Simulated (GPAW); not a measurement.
NaTiO3: equation of state with LDA

The system is NaTiO3.

```xyz
5
Lattice="3.9023 0.0000 0.0000 0.0000 3.9023 0.0000 0.0000 0.0000 3.9023" Properties=species:S:1:pos:R:3 pbc="T T T"
Ti    1.9512    1.9512    1.9512
Na    0.0000    0.0000    0.0000
O     0.0000    1.9512    1.9512
O     1.9512    0.0000    1.9512
O     1.9512    1.9512    0.0000
```

The cell comes from a database or a generator and needn't be the stable form of this composition.

```yaml
Program: GPAW 26.7.0
Task: equation of state
Functional: LDA
Potentials_or_basis: the program's PAW data sets (release 1.2.1) made for this functional
Cutoff: 800 eV
Basis: pw
k_mesh: 7 × 7 × 7
Occupations: fermi-dirac, width 0.05 eV
Spin: no spin polarisation
```

The equilibrium volume is 11.15 Å³/atom (rough: see the caveat) and the bulk modulus is 176 GPa (rough).

Energy against volume, from the lowest point:
| volume (Å³/atom) | energy (meV/atom) |
| --- | --- |
| 11.172 | 0.00 |
| 11.410 | 3.28 |
| 11.647 | 11.45 |
| 11.885 | 24.00 |
| 12.123 | 40.43 |
| 12.361 | 60.31 |
| 12.598 | 83.27 |

Run time: 5.1 min on 1 thread of Arm Neoverse V1 (shared host), peak memory 0.39 GiB.

Caveat: the minimum lies near or beyond the end of the volumes run.
